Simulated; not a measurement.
# Pt: a two-dimensional strain map

The task, for Pt: map the energy over biaxial and axial strain.

Computed with an electronic-structure code (DFT r2SCAN, scalar-relativistic, plane waves, PAW, unless a step's input says otherwise).

### 1 The starting structure

The structure is cubic, space group Im-3m (No. 229). The conventional cell has a = 3.168 Å, b = 3.168 Å, c = 3.168 Å, α = 90.00°, β = 90.00°, γ = 90.00°. Pt (site symmetry m-3m) has 8 Pt at 2.74 Å in its first shell of neighbours.

Structure file:

```cif
data_structure
_symmetry_space_group_name_H-M 'P 1'
_symmetry_Int_Tables_number 1
_cell_length_a 2.7439
_cell_length_b 2.7439
_cell_length_c 2.7439
_cell_angle_alpha 109.471
_cell_angle_beta 109.471
_cell_angle_gamma 109.471
_cell_volume 15.90
loop_
_atom_site_label
_atom_site_type_symbol
_atom_site_fract_x
_atom_site_fract_y
_atom_site_fract_z
_atom_site_occupancy
Pt1 Pt 0.00000 0.00000 0.00000 1
```

It goes back to an entry of the Materials Project, which need not be the stable form.

No relaxation comes first: the listed cell is the starting point.

### 2 The reference cell

Reference values: F = -12536.6894 eV; pressure -6.49 GPa; largest force 0.000 eV/Å; gap on the mesh none (metal). It was computed beforehand with the settings of the runs below.

### 3 Setting up a two-dimensional strain map

The cell is strained by p along both x and y and by q along z, with fractional coordinates fixed.

### 4 At p = -0.080, q = -0.080

The input, input.yaml:

```yaml
crystal:
  lattice:
    - [-1.4574824, 1.4574824, 1.4574824]
    - [1.4574824, -1.4574824, 1.4574824]
    - [1.4574824, 1.4574824, -1.4574824]
  atoms:
    - { symbol: Pt, position: [0.0, 0.0, 0.0] }
basis:
  ecutwfc: 500
kpoints:
  mp_grid: { grid: [22, 22, 22] }
hamiltonian:
  xc: r2scan
scf:
  occupations: { method: gaussian, width: 0.15 }
output:
  forces: true
  stress: true
  eigenvalues: true
```

Started as:

```sh
$ dft run input.yaml --threads 1 --pin off --max-ram 2560MiB --backend cpu --events-out ev --progress --plain --runs-dir out
```

What it wrote, cut to the lines that bear on the results:

```text
Warning: RAYON_NUM_THREADS=1 ignored (pool sized by the plan → 1); use --threads N
[...]
Pseudopotentials: kind: paw
Pseudopotential: Pt, paw, valence charge 18, recommended cutoff 500 eV (meta_gga), Pt.paw
Functional definition: r2SCAN
[...]
Crystal: 1 atoms, lattice volume = 12.384 Å³
Basis set: ecut = 500 eV, 321 PW (Γ), exchange–correlation on 80×80×80 points (64 copies of the dense FFT grid, shifted against one another)
Bands: 13, of which v1, the nominal top of the filled ones, is band 9 counted from 1 (8 counted from 0)
Symmetry: 48 space group operations
Space group: Im-3m (ITA 229), of the structure as read, at distance tolerance 2.3e-5 Å
k-points: 328 of 10648
[...]
SCF iter   1: F=—  HF=-12535.882426 eV  |F-HF|=—  |Δ(HF+E_count)|=         —  Δρ=1.42e-2  dr2=1.73e-2  dr2_τ=3.90e-2  ethr=1.77e-3  ⟨swp⟩=5.0  Hψ=24153  notcnv=0
[...]
SCF iter   6: F=-12535.897350 eV  HF=-12535.897350 eV  |F-HF|=2.51e-9  |Δ(HF+E_count)|=   7.33e-8  Δρ=8.00e-6  dr2=6.56e-9  dr2_τ=8.72e-10  ethr=4.18e-10  ⟨swp⟩=3.1  Hψ=16043  notcnv=0
[...]
SCF converged after 6 iterations
Free energy (F): -12535.897350 eV
[...]
E sigma→0 (E₀):  -12535.893074 eV
Entropy (-TS):   -0.008551 eV (-8.551 meV/atom)
Fermi energy:    29.519352 eV
[...]
--- Forces (eV/Å), atoms counted from 1 ---
  atom   1  Pt    -0.00000000    -0.00000000    -0.00000000
[...]
--- Stress (GPa, compression-positive) ---
      104.410598      -0.000000       0.000000
       -0.000000     104.410598      -0.000000
       -0.000000      -0.000000     104.410598
  P = ⅓ Tr σ = 104.4106 GPa (1044.106 kbar)
--- Band table (eV; the first three rows and the last of 328) ---
  k-point 0: bands = ["-71.4505", "-24.6358", "-24.6358", "-24.6358", "17.0280", "24.3343", "24.3343", "24.3343", "27.8972", "27.8972", "47.1502", "47.1502", "47.1502"]
[...]
```

Run time: 4.7 s. Hardware: 1 thread of Arm Neoverse V2, shared host; peak memory 0.36 GiB.

### 5 At p = -0.080, q = 0.000

input.yaml: that of step 4 with these lines changed.

```diff
@@ -2,5 +2,5 @@
   lattice:
-    - [-1.4574824, 1.4574824, 1.4574824]
-    - [1.4574824, -1.4574824, 1.4574824]
-    - [1.4574824, 1.4574824, -1.4574824]
+    - [-1.4574824, 1.4574824, 1.58422]
+    - [1.4574824, -1.4574824, 1.58422]
+    - [1.4574824, 1.4574824, -1.58422]
   atoms:
```

Started as:

```sh
$ dft run input.yaml --threads 1 --pin off --max-ram 2560MiB --backend cpu --events-out ev --progress --plain --runs-dir out
```

What it wrote, cut to the lines that bear on the results:

```text
[...]
SCF converged after 6 iterations
Free energy (F): -12536.435625 eV
[...]
E sigma→0 (E₀):  -12536.431081 eV
Entropy (-TS):   -0.009088 eV (-9.088 meV/atom)
Fermi energy:    26.601115 eV
[...]
--- Forces (eV/Å), atoms counted from 1 ---
  atom   1  Pt     0.00000000    -0.00000000    -0.00000000
[...]
--- Stress (GPa, compression-positive) ---
       49.265153       0.000000      -0.000000
        0.000000      49.265153       0.000000
       -0.000000      -0.000000      57.856377
  P = ⅓ Tr σ = 52.1289 GPa (521.289 kbar)
--- Band table (eV; the first three rows and the last of 834) ---
  k-point 0: bands = ["-74.0987", "-27.3822", "-27.3822", "-27.3721", "15.0645", "21.7537", "21.7537", "22.6102", "24.5083", "25.5733", "43.2699", "45.0510", "45.0510"]
[...]
```

It took 12 s on 1 thread of Arm Neoverse V2, shared host; peak memory 0.46 GiB.

### 6 Point p = -0.080, q = 0.080

input.yaml: that of step 5 with these lines changed.

```diff
@@ -2,5 +2,5 @@
   lattice:
-    - [-1.4574824, 1.4574824, 1.58422]
-    - [1.4574824, -1.4574824, 1.58422]
-    - [1.4574824, 1.4574824, -1.58422]
+    - [-1.4574824, 1.4574824, 1.7109576]
+    - [1.4574824, -1.4574824, 1.7109576]
+    - [1.4574824, 1.4574824, -1.7109576]
   atoms:
```

Started as:

```sh
$ dft run input.yaml --threads 1 --pin off --max-ram 2560MiB --backend cpu --events-out ev --progress --plain --runs-dir out
```

What it wrote, cut to the lines that bear on the results:

```text
Warning: RAYON_NUM_THREADS=1 ignored (pool sized by the plan → 1); use --threads N
[...]
[... 3 set-up lines as earlier in the session ...]
[...]
Crystal: 1 atoms, lattice volume = 14.538 Å³
Basis set: ecut = 500 eV, 363 PW (Γ), exchange–correlation on 80×80×80 points (64 copies of the dense FFT grid, shifted against one another)
Bands: 13, of which v1, the nominal top of the filled ones, is band 9 counted from 1 (8 counted from 0)
Symmetry: 16 space group operations
Space group: I4/mmm (ITA 139), of the structure as read, at distance tolerance 2.4e-5 Å
k-points: 834 of 10648
[...]
SCF iter   1: F=—  HF=-12536.694234 eV  |F-HF|=—  |Δ(HF+E_count)|=         —  Δρ=1.43e-2  dr2=2.28e-2  dr2_τ=1.79e-2  ethr=1.77e-3  ⟨swp⟩=5.0  Hψ=59819  notcnv=0
[...]
SCF iter   6: F=-12536.700722 eV  HF=-12536.700722 eV  |F-HF|=1.13e-8  |Δ(HF+E_count)|=   1.12e-6  Δρ=2.74e-5  dr2=3.42e-8  dr2_τ=7.59e-9  ethr=5.56e-10  ⟨swp⟩=6.1  Hψ=52895  notcnv=0
[...]
SCF converged after 6 iterations
Free energy (F): -12536.700722 eV
[...]
E sigma→0 (E₀):  -12536.694332 eV
Entropy (-TS):   -0.012779 eV (-12.779 meV/atom)
Fermi energy:    24.130001 eV
[...]
--- Forces (eV/Å), atoms counted from 1 ---
  atom   1  Pt    -0.00000000    -0.00000000    -0.00000000
[...]
--- Stress (GPa, compression-positive) ---
       15.299591       0.000000       0.000000
        0.000000      15.299591      -0.000000
        0.000000      -0.000000      23.103755
  P = ⅓ Tr σ = 17.9010 GPa (179.010 kbar)
--- Band table (eV; the first three rows and the last of 834) ---
  k-point 0: bands = ["-76.3758", "-29.7228", "-29.7228", "-29.7217", "13.4116", "19.7045", "19.7045", "21.0658", "21.6538", "23.2268", "40.2079", "43.2171", "43.2171"]
[...]
```

It took 15 s on 1 thread of Arm Neoverse V2, shared host; peak memory 0.47 GiB.

### 7 p = 0.000, q = -0.080

input.yaml: that of step 6 with these lines changed.

```diff
@@ -2,5 +2,5 @@
   lattice:
-    - [-1.4574824, 1.4574824, 1.7109576]
-    - [1.4574824, -1.4574824, 1.7109576]
-    - [1.4574824, 1.4574824, -1.7109576]
+    - [-1.58422, 1.58422, 1.4574824]
+    - [1.58422, -1.58422, 1.4574824]
+    - [1.58422, 1.58422, -1.4574824]
   atoms:
```

Started as:

```sh
$ dft run input.yaml --threads 1 --pin off --max-ram 2560MiB --backend cpu --events-out ev --progress --plain --runs-dir out
```

What it wrote, cut to the lines that bear on the results:

```text
[...]
SCF converged after 6 iterations
Free energy (F): -12536.680694 eV
[...]
E sigma→0 (E₀):  -12536.674842 eV
Entropy (-TS):   -0.011702 eV (-11.702 meV/atom)
Fermi energy:    23.878092 eV
[...]
--- Forces (eV/Å), atoms counted from 1 ---
  atom   1  Pt     0.00000000    -0.00000000     0.00000000
[...]
--- Stress (GPa, compression-positive) ---
       19.842172      -0.000000       0.000000
       -0.000000      19.842172       0.000000
       -0.000000      -0.000000      10.117298
  P = ⅓ Tr σ = 16.6005 GPa (166.005 kbar)
--- Band table (eV; the first three rows and the last of 834) ---
  k-point 0: bands = ["-76.5426", "-29.9132", "-29.8838", "-29.8838", "13.2940", "19.2804", "20.1200", "20.1200", "21.9507", "23.0476", "41.1835", "41.1835", "43.1128"]
[...]
```

Wall time 14 s (1 thread of Arm Neoverse V2, shared host); peak memory 0.47 GiB.

### 8 At p = 0.000, q = 0.080

input.yaml: that of step 7 with these lines changed.

```diff
@@ -2,5 +2,5 @@
   lattice:
-    - [-1.58422, 1.58422, 1.4574824]
-    - [1.58422, -1.58422, 1.4574824]
-    - [1.58422, 1.58422, -1.4574824]
+    - [-1.58422, 1.58422, 1.7109576]
+    - [1.58422, -1.58422, 1.7109576]
+    - [1.58422, 1.58422, -1.7109576]
   atoms:
```

Started as:

```sh
$ dft run input.yaml --threads 1 --pin off --max-ram 2560MiB --backend cpu --events-out ev --progress --plain --runs-dir out
```

What it wrote, cut to the lines that bear on the results:

```text
[...]
SCF converged after 6 iterations
Free energy (F): -12536.589652 eV
[...]
E sigma→0 (E₀):  -12536.582833 eV
Entropy (-TS):   -0.013638 eV (-13.638 meV/atom)
Fermi energy:    19.224108 eV
[...]
--- Forces (eV/Å), atoms counted from 1 ---
  atom   1  Pt     0.00000000    -0.00000000     0.00000000
[...]
--- Stress (GPa, compression-positive) ---
      -21.784103      -0.000000       0.000000
       -0.000000     -21.784103       0.000000
        0.000000       0.000000     -18.184173
  P = ⅓ Tr σ = -20.5841 GPa (-205.841 kbar)
--- Band table (eV; the first three rows and the last of 834) ---
  k-point 0: bands = ["-80.6670", "-34.1183", "-34.1183", "-34.1172", "10.3562", "15.8918", "15.8918", "16.4332", "17.8565", "18.4854", "36.2766", "37.6366", "37.6366"]
[...]
```

Run time: 18 s. Hardware: 1 thread of Arm Neoverse V2, shared host; peak memory 0.53 GiB.

### 9 p = 0.080, q = -0.080

input.yaml: that of step 8 with these lines changed.

```diff
@@ -2,5 +2,5 @@
   lattice:
-    - [-1.58422, 1.58422, 1.7109576]
-    - [1.58422, -1.58422, 1.7109576]
-    - [1.58422, 1.58422, -1.7109576]
+    - [-1.7109576, 1.7109576, 1.4574824]
+    - [1.7109576, -1.7109576, 1.4574824]
+    - [1.7109576, 1.7109576, -1.4574824]
   atoms:
```

Started as:

```sh
$ dft run input.yaml --threads 1 --pin off --max-ram 2560MiB --backend cpu --events-out ev --progress --plain --runs-dir out
```

What it wrote, cut to the lines that bear on the results:

```text
[...]
SCF converged after 6 iterations
Free energy (F): -12536.657672 eV
[...]
E sigma→0 (E₀):  -12536.650158 eV
Entropy (-TS):   -0.015028 eV (-15.028 meV/atom)
Fermi energy:    19.473227 eV
[...]
--- Forces (eV/Å), atoms counted from 1 ---
  atom   1  Pt     0.00000000     0.00000000     0.00000000
[...]
--- Stress (GPa, compression-positive) ---
      -17.140395      -0.000000      -0.000000
       -0.000000     -17.140395      -0.000000
       -0.000000      -0.000000     -26.606896
  P = ⅓ Tr σ = -20.2959 GPa (-202.959 kbar)
--- Band table (eV; the first three rows and the last of 834) ---
  k-point 0: bands = ["-80.5874", "-34.0671", "-34.0042", "-34.0042", "10.4383", "15.4341", "16.7460", "16.7460", "17.2599", "18.9460", "36.2390", "36.2390", "39.8718"]
[...]
```

It took 18 s on 1 thread of Arm Neoverse V2, shared host; peak memory 0.53 GiB.

### 10 Point p = 0.080, q = 0.000

input.yaml: that of step 9 with these lines changed.

```diff
@@ -2,5 +2,5 @@
   lattice:
-    - [-1.7109576, 1.7109576, 1.4574824]
-    - [1.7109576, -1.7109576, 1.4574824]
-    - [1.7109576, 1.7109576, -1.4574824]
+    - [-1.7109576, 1.7109576, 1.58422]
+    - [1.7109576, -1.7109576, 1.58422]
+    - [1.7109576, 1.7109576, -1.58422]
   atoms:
```

Started as:

```sh
$ dft run input.yaml --threads 1 --pin off --max-ram 2560MiB --backend cpu --events-out ev --progress --plain --runs-dir out
```

What it wrote, cut to the lines that bear on the results:

```text
[...]
SCF converged after 6 iterations
Free energy (F): -12536.378407 eV
[...]
E sigma→0 (E₀):  -12536.370484 eV
Entropy (-TS):   -0.015846 eV (-15.846 meV/atom)
Fermi energy:    17.260352 eV
[...]
--- Forces (eV/Å), atoms counted from 1 ---
  atom   1  Pt    -0.00000000    -0.00000000    -0.00000000
[...]
--- Stress (GPa, compression-positive) ---
      -27.238253       0.000000      -0.000000
        0.000000     -27.238253       0.000000
        0.000000      -0.000000     -31.786835
  P = ⅓ Tr σ = -28.7544 GPa (-287.544 kbar)
--- Band table (eV; the first three rows and the last of 834) ---
  k-point 0: bands = ["-82.4252", "-35.9194", "-35.9042", "-35.9042", "9.1317", "14.1020", "14.6328", "14.6328", "15.9904", "16.6403", "34.6210", "34.6210", "36.1437"]
[...]
```

Run time: 19 s. Hardware: 1 thread of Arm Neoverse V2, shared host; peak memory 0.54 GiB.

### 11 Point p = 0.080, q = 0.080

input.yaml: that of step 10 with these lines changed.

```diff
@@ -2,5 +2,5 @@
   lattice:
-    - [-1.7109576, 1.7109576, 1.58422]
-    - [1.7109576, -1.7109576, 1.58422]
-    - [1.7109576, 1.7109576, -1.58422]
+    - [-1.7109576, 1.7109576, 1.7109576]
+    - [1.7109576, -1.7109576, 1.7109576]
+    - [1.7109576, 1.7109576, -1.7109576]
   atoms:
```

Started as:

```sh
$ dft run input.yaml --threads 1 --pin off --max-ram 2560MiB --backend cpu --events-out ev --progress --plain --runs-dir out
```

What it wrote, cut to the lines that bear on the results:

```text
[...]
SCF converged after 7 iterations
Free energy (F): -12536.079039 eV
[...]
E sigma→0 (E₀):  -12536.070612 eV
Entropy (-TS):   -0.016855 eV (-16.855 meV/atom)
Fermi energy:    15.439771 eV
[...]
--- Forces (eV/Å), atoms counted from 1 ---
  atom   1  Pt    -0.00000000     0.00000000    -0.00000000
[...]
--- Stress (GPa, compression-positive) ---
      -32.683911      -0.000000       0.000000
       -0.000000     -32.683911       0.000000
       -0.000000       0.000000     -32.683911
  P = ⅓ Tr σ = -32.6839 GPa (-326.839 kbar)
--- Band table (eV; the first three rows and the last of 328) ---
  k-point 0: bands = ["-84.0177", "-37.5325", "-37.5325", "-37.5325", "8.0241", "12.9380", "12.9380", "12.9380", "14.6590", "14.6590", "33.1780", "33.1780", "33.1780"]
[...]
```

Run time: 8 s. Hardware: 1 thread of Arm Neoverse V2, shared host; peak memory 0.42 GiB.

### 12 At p = -0.080, q = -0.040

input.yaml: that of step 11 with these lines changed.

```diff
@@ -2,5 +2,5 @@
   lattice:
-    - [-1.7109576, 1.7109576, 1.7109576]
-    - [1.7109576, -1.7109576, 1.7109576]
-    - [1.7109576, 1.7109576, -1.7109576]
+    - [-1.4574824, 1.4574824, 1.5208512]
+    - [1.4574824, -1.4574824, 1.5208512]
+    - [1.4574824, 1.4574824, -1.5208512]
   atoms:
```

Started as:

```sh
$ dft run input.yaml --threads 1 --pin off --max-ram 2560MiB --backend cpu --events-out ev --progress --plain --runs-dir out
```

What it wrote, cut to the lines that bear on the results:

```text
[...]
SCF converged after 6 iterations
Free energy (F): -12536.205295 eV
[...]
E sigma→0 (E₀):  -12536.200664 eV
Entropy (-TS):   -0.009261 eV (-9.261 meV/atom)
Fermi energy:    27.993944 eV
[...]
--- Forces (eV/Å), atoms counted from 1 ---
  atom   1  Pt    -0.00000000     0.00000000    -0.00000000
[...]
--- Stress (GPa, compression-positive) ---
       73.455943       0.000000       0.000000
        0.000000      73.455943      -0.000000
        0.000000      -0.000000      79.633571
  P = ⅓ Tr σ = 75.5152 GPa (755.152 kbar)
--- Band table (eV; the first three rows and the last of 834) ---
  k-point 0: bands = ["-72.8246", "-26.0649", "-26.0649", "-26.0562", "16.0020", "22.9667", "22.9667", "23.4466", "26.1286", "26.7467", "45.0908", "46.0592", "46.0592"]
[...]
```

Run time: 12 s. Hardware: 1 thread of Arm Neoverse V2, shared host; peak memory 0.46 GiB.

### 13 p = -0.080, q = 0.040

input.yaml: that of step 12 with these lines changed.

```diff
@@ -2,5 +2,5 @@
   lattice:
-    - [-1.4574824, 1.4574824, 1.5208512]
-    - [1.4574824, -1.4574824, 1.5208512]
-    - [1.4574824, 1.4574824, -1.5208512]
+    - [-1.4574824, 1.4574824, 1.6475888]
+    - [1.4574824, -1.4574824, 1.6475888]
+    - [1.4574824, 1.4574824, -1.6475888]
   atoms:
```

Started as:

```sh
$ dft run input.yaml --threads 1 --pin off --max-ram 2560MiB --backend cpu --events-out ev --progress --plain --runs-dir out
```

What it wrote, cut to the lines that bear on the results:

```text
Warning: RAYON_NUM_THREADS=1 ignored (pool sized by the plan → 1); use --threads N
[...]
[... 3 set-up lines as earlier in the session ...]
[...]
Crystal: 1 atoms, lattice volume = 14.000 Å³
Basis set: ecut = 500 eV, 339 PW (Γ), exchange–correlation on 80×80×80 points (64 copies of the dense FFT grid, shifted against one another)
Bands: 13, of which v1, the nominal top of the filled ones, is band 9 counted from 1 (8 counted from 0)
[... 2 set-up lines as earlier in the session ...]
k-points: 834 of 10648
[...]
SCF iter   1: F=—  HF=-12536.589451 eV  |F-HF|=—  |Δ(HF+E_count)|=         —  Δρ=1.44e-2  dr2=2.19e-2  dr2_τ=2.15e-2  ethr=1.77e-3  ⟨swp⟩=5.0  Hψ=60284  notcnv=0
[...]
SCF iter   6: F=-12536.597283 eV  HF=-12536.597283 eV  |F-HF|=1.43e-9  |Δ(HF+E_count)|=   2.17e-7  Δρ=1.17e-5  dr2=9.31e-9  dr2_τ=7.22e-9  ethr=4.01e-10  ⟨swp⟩=2.9  Hψ=41114  notcnv=0
[...]
SCF converged after 6 iterations
Free energy (F): -12536.597283 eV
[...]
E sigma→0 (E₀):  -12536.591984 eV
Entropy (-TS):   -0.010598 eV (-10.598 meV/atom)
Fermi energy:    25.317950 eV
[...]
--- Forces (eV/Å), atoms counted from 1 ---
  atom   1  Pt     0.00000000    -0.00000000    -0.00000000
[...]
--- Stress (GPa, compression-positive) ---
       30.364091       0.000000       0.000000
        0.000000      30.364091       0.000000
        0.000000       0.000000      38.922877
  P = ⅓ Tr σ = 33.2170 GPa (332.170 kbar)
--- Band table (eV; the first three rows and the last of 834) ---
  k-point 0: bands = ["-75.2797", "-28.5980", "-28.5980", "-28.5913", "14.2040", "20.6728", "20.6728", "21.8187", "23.0214", "24.3949", "41.6521", "44.1083", "44.1083"]
[...]
```

Run time: 12 s. Hardware: 1 thread of Arm Neoverse V2, shared host; peak memory 0.47 GiB.

### 14 p = -0.040, q = -0.080

input.yaml: that of step 13 with these lines changed.

```diff
@@ -2,5 +2,5 @@
   lattice:
-    - [-1.4574824, 1.4574824, 1.6475888]
-    - [1.4574824, -1.4574824, 1.6475888]
-    - [1.4574824, 1.4574824, -1.6475888]
+    - [-1.5208512, 1.5208512, 1.4574824]
+    - [1.5208512, -1.5208512, 1.4574824]
+    - [1.5208512, 1.5208512, -1.4574824]
   atoms:
```

Started as:

```sh
$ dft run input.yaml --threads 1 --pin off --max-ram 2560MiB --backend cpu --events-out ev --progress --plain --runs-dir out
```

What it wrote, cut to the lines that bear on the results:

```text
[...]
SCF converged after 6 iterations
Free energy (F): -12536.426984 eV
[...]
E sigma→0 (E₀):  -12536.421827 eV
Entropy (-TS):   -0.010313 eV (-10.313 meV/atom)
Fermi energy:    26.507946 eV
[...]
--- Forces (eV/Å), atoms counted from 1 ---
  atom   1  Pt     0.00000000    -0.00000000     0.00000000
[...]
--- Stress (GPa, compression-positive) ---
       53.593119       0.000000       0.000000
        0.000000      53.593119       0.000000
        0.000000       0.000000      47.632233
  P = ⅓ Tr σ = 51.6062 GPa (516.062 kbar)
--- Band table (eV; the first three rows and the last of 834) ---
  k-point 0: bands = ["-74.1435", "-27.4341", "-27.4219", "-27.4219", "15.0292", "21.6283", "22.1043", "22.1043", "24.7487", "25.3740", "44.0062", "44.0062", "45.0094"]
[...]
```

It took 12 s on 1 thread of Arm Neoverse V2, shared host; peak memory 0.46 GiB.

### 15 p = -0.040, q = 0.000

input.yaml: that of step 14 with these lines changed.

```diff
@@ -2,5 +2,5 @@
   lattice:
-    - [-1.5208512, 1.5208512, 1.4574824]
-    - [1.5208512, -1.5208512, 1.4574824]
-    - [1.5208512, 1.5208512, -1.4574824]
+    - [-1.5208512, 1.5208512, 1.58422]
+    - [1.5208512, -1.5208512, 1.58422]
+    - [1.5208512, 1.5208512, -1.58422]
   atoms:
```

Started as:

```sh
$ dft run input.yaml --threads 1 --pin off --max-ram 2560MiB --backend cpu --events-out ev --progress --plain --runs-dir out
```

What it wrote, cut to the lines that bear on the results:

```text
[...]
SCF converged after 6 iterations
Free energy (F): -12536.663899 eV
[...]
E sigma→0 (E₀):  -12536.658204 eV
Entropy (-TS):   -0.011389 eV (-11.389 meV/atom)
Fermi energy:    23.785987 eV
[...]
--- Forces (eV/Å), atoms counted from 1 ---
  atom   1  Pt    -0.00000000    -0.00000000    -0.00000000
[...]
--- Stress (GPa, compression-positive) ---
       14.867460       0.000000       0.000000
        0.000000      14.867460      -0.000000
        0.000000      -0.000000      19.055908
  P = ⅓ Tr σ = 16.2636 GPa (162.636 kbar)
--- Band table (eV; the first three rows and the last of 834) ---
  k-point 0: bands = ["-76.5709", "-29.9281", "-29.9281", "-29.9220", "13.2635", "19.6341", "19.6341", "20.0139", "22.2856", "22.7579", "41.1585", "42.0074", "42.0074"]
[...]
```

Wall time 15 s (1 thread of Arm Neoverse V2, shared host); peak memory 0.47 GiB.

### 16 At p = -0.040, q = 0.080

input.yaml: that of step 15 with these lines changed.

```diff
@@ -2,5 +2,5 @@
   lattice:
-    - [-1.5208512, 1.5208512, 1.58422]
-    - [1.5208512, -1.5208512, 1.58422]
-    - [1.5208512, 1.5208512, -1.58422]
+    - [-1.5208512, 1.5208512, 1.7109576]
+    - [1.5208512, -1.5208512, 1.7109576]
+    - [1.5208512, 1.5208512, -1.7109576]
   atoms:
```

Started as:

```sh
$ dft run input.yaml --threads 1 --pin off --max-ram 2560MiB --backend cpu --events-out ev --progress --plain --runs-dir out
```

What it wrote, cut to the lines that bear on the results:

```text
[...]
SCF converged after 6 iterations
Free energy (F): -12536.721137 eV
[...]
E sigma→0 (E₀):  -12536.714823 eV
Entropy (-TS):   -0.012627 eV (-12.627 meV/atom)
Fermi energy:    21.508608 eV
[...]
--- Forces (eV/Å), atoms counted from 1 ---
  atom   1  Pt    -0.00000000    -0.00000000     0.00000000
[...]
--- Stress (GPa, compression-positive) ---
       -8.107956       0.000000       0.000000
        0.000000      -8.107956      -0.000000
        0.000000      -0.000000      -2.482790
  P = ⅓ Tr σ = -6.2329 GPa (-62.329 kbar)
--- Band table (eV; the first three rows and the last of 834) ---
  k-point 0: bands = ["-78.6604", "-32.0661", "-32.0661", "-32.0658", "11.7741", "17.6689", "17.6689", "18.5799", "19.6723", "20.7296", "38.1170", "40.2569", "40.2569"]
[...]
```

Wall time 15 s (1 thread of Arm Neoverse V2, shared host); peak memory 0.52 GiB.

(Continued in part 2 of 2.)
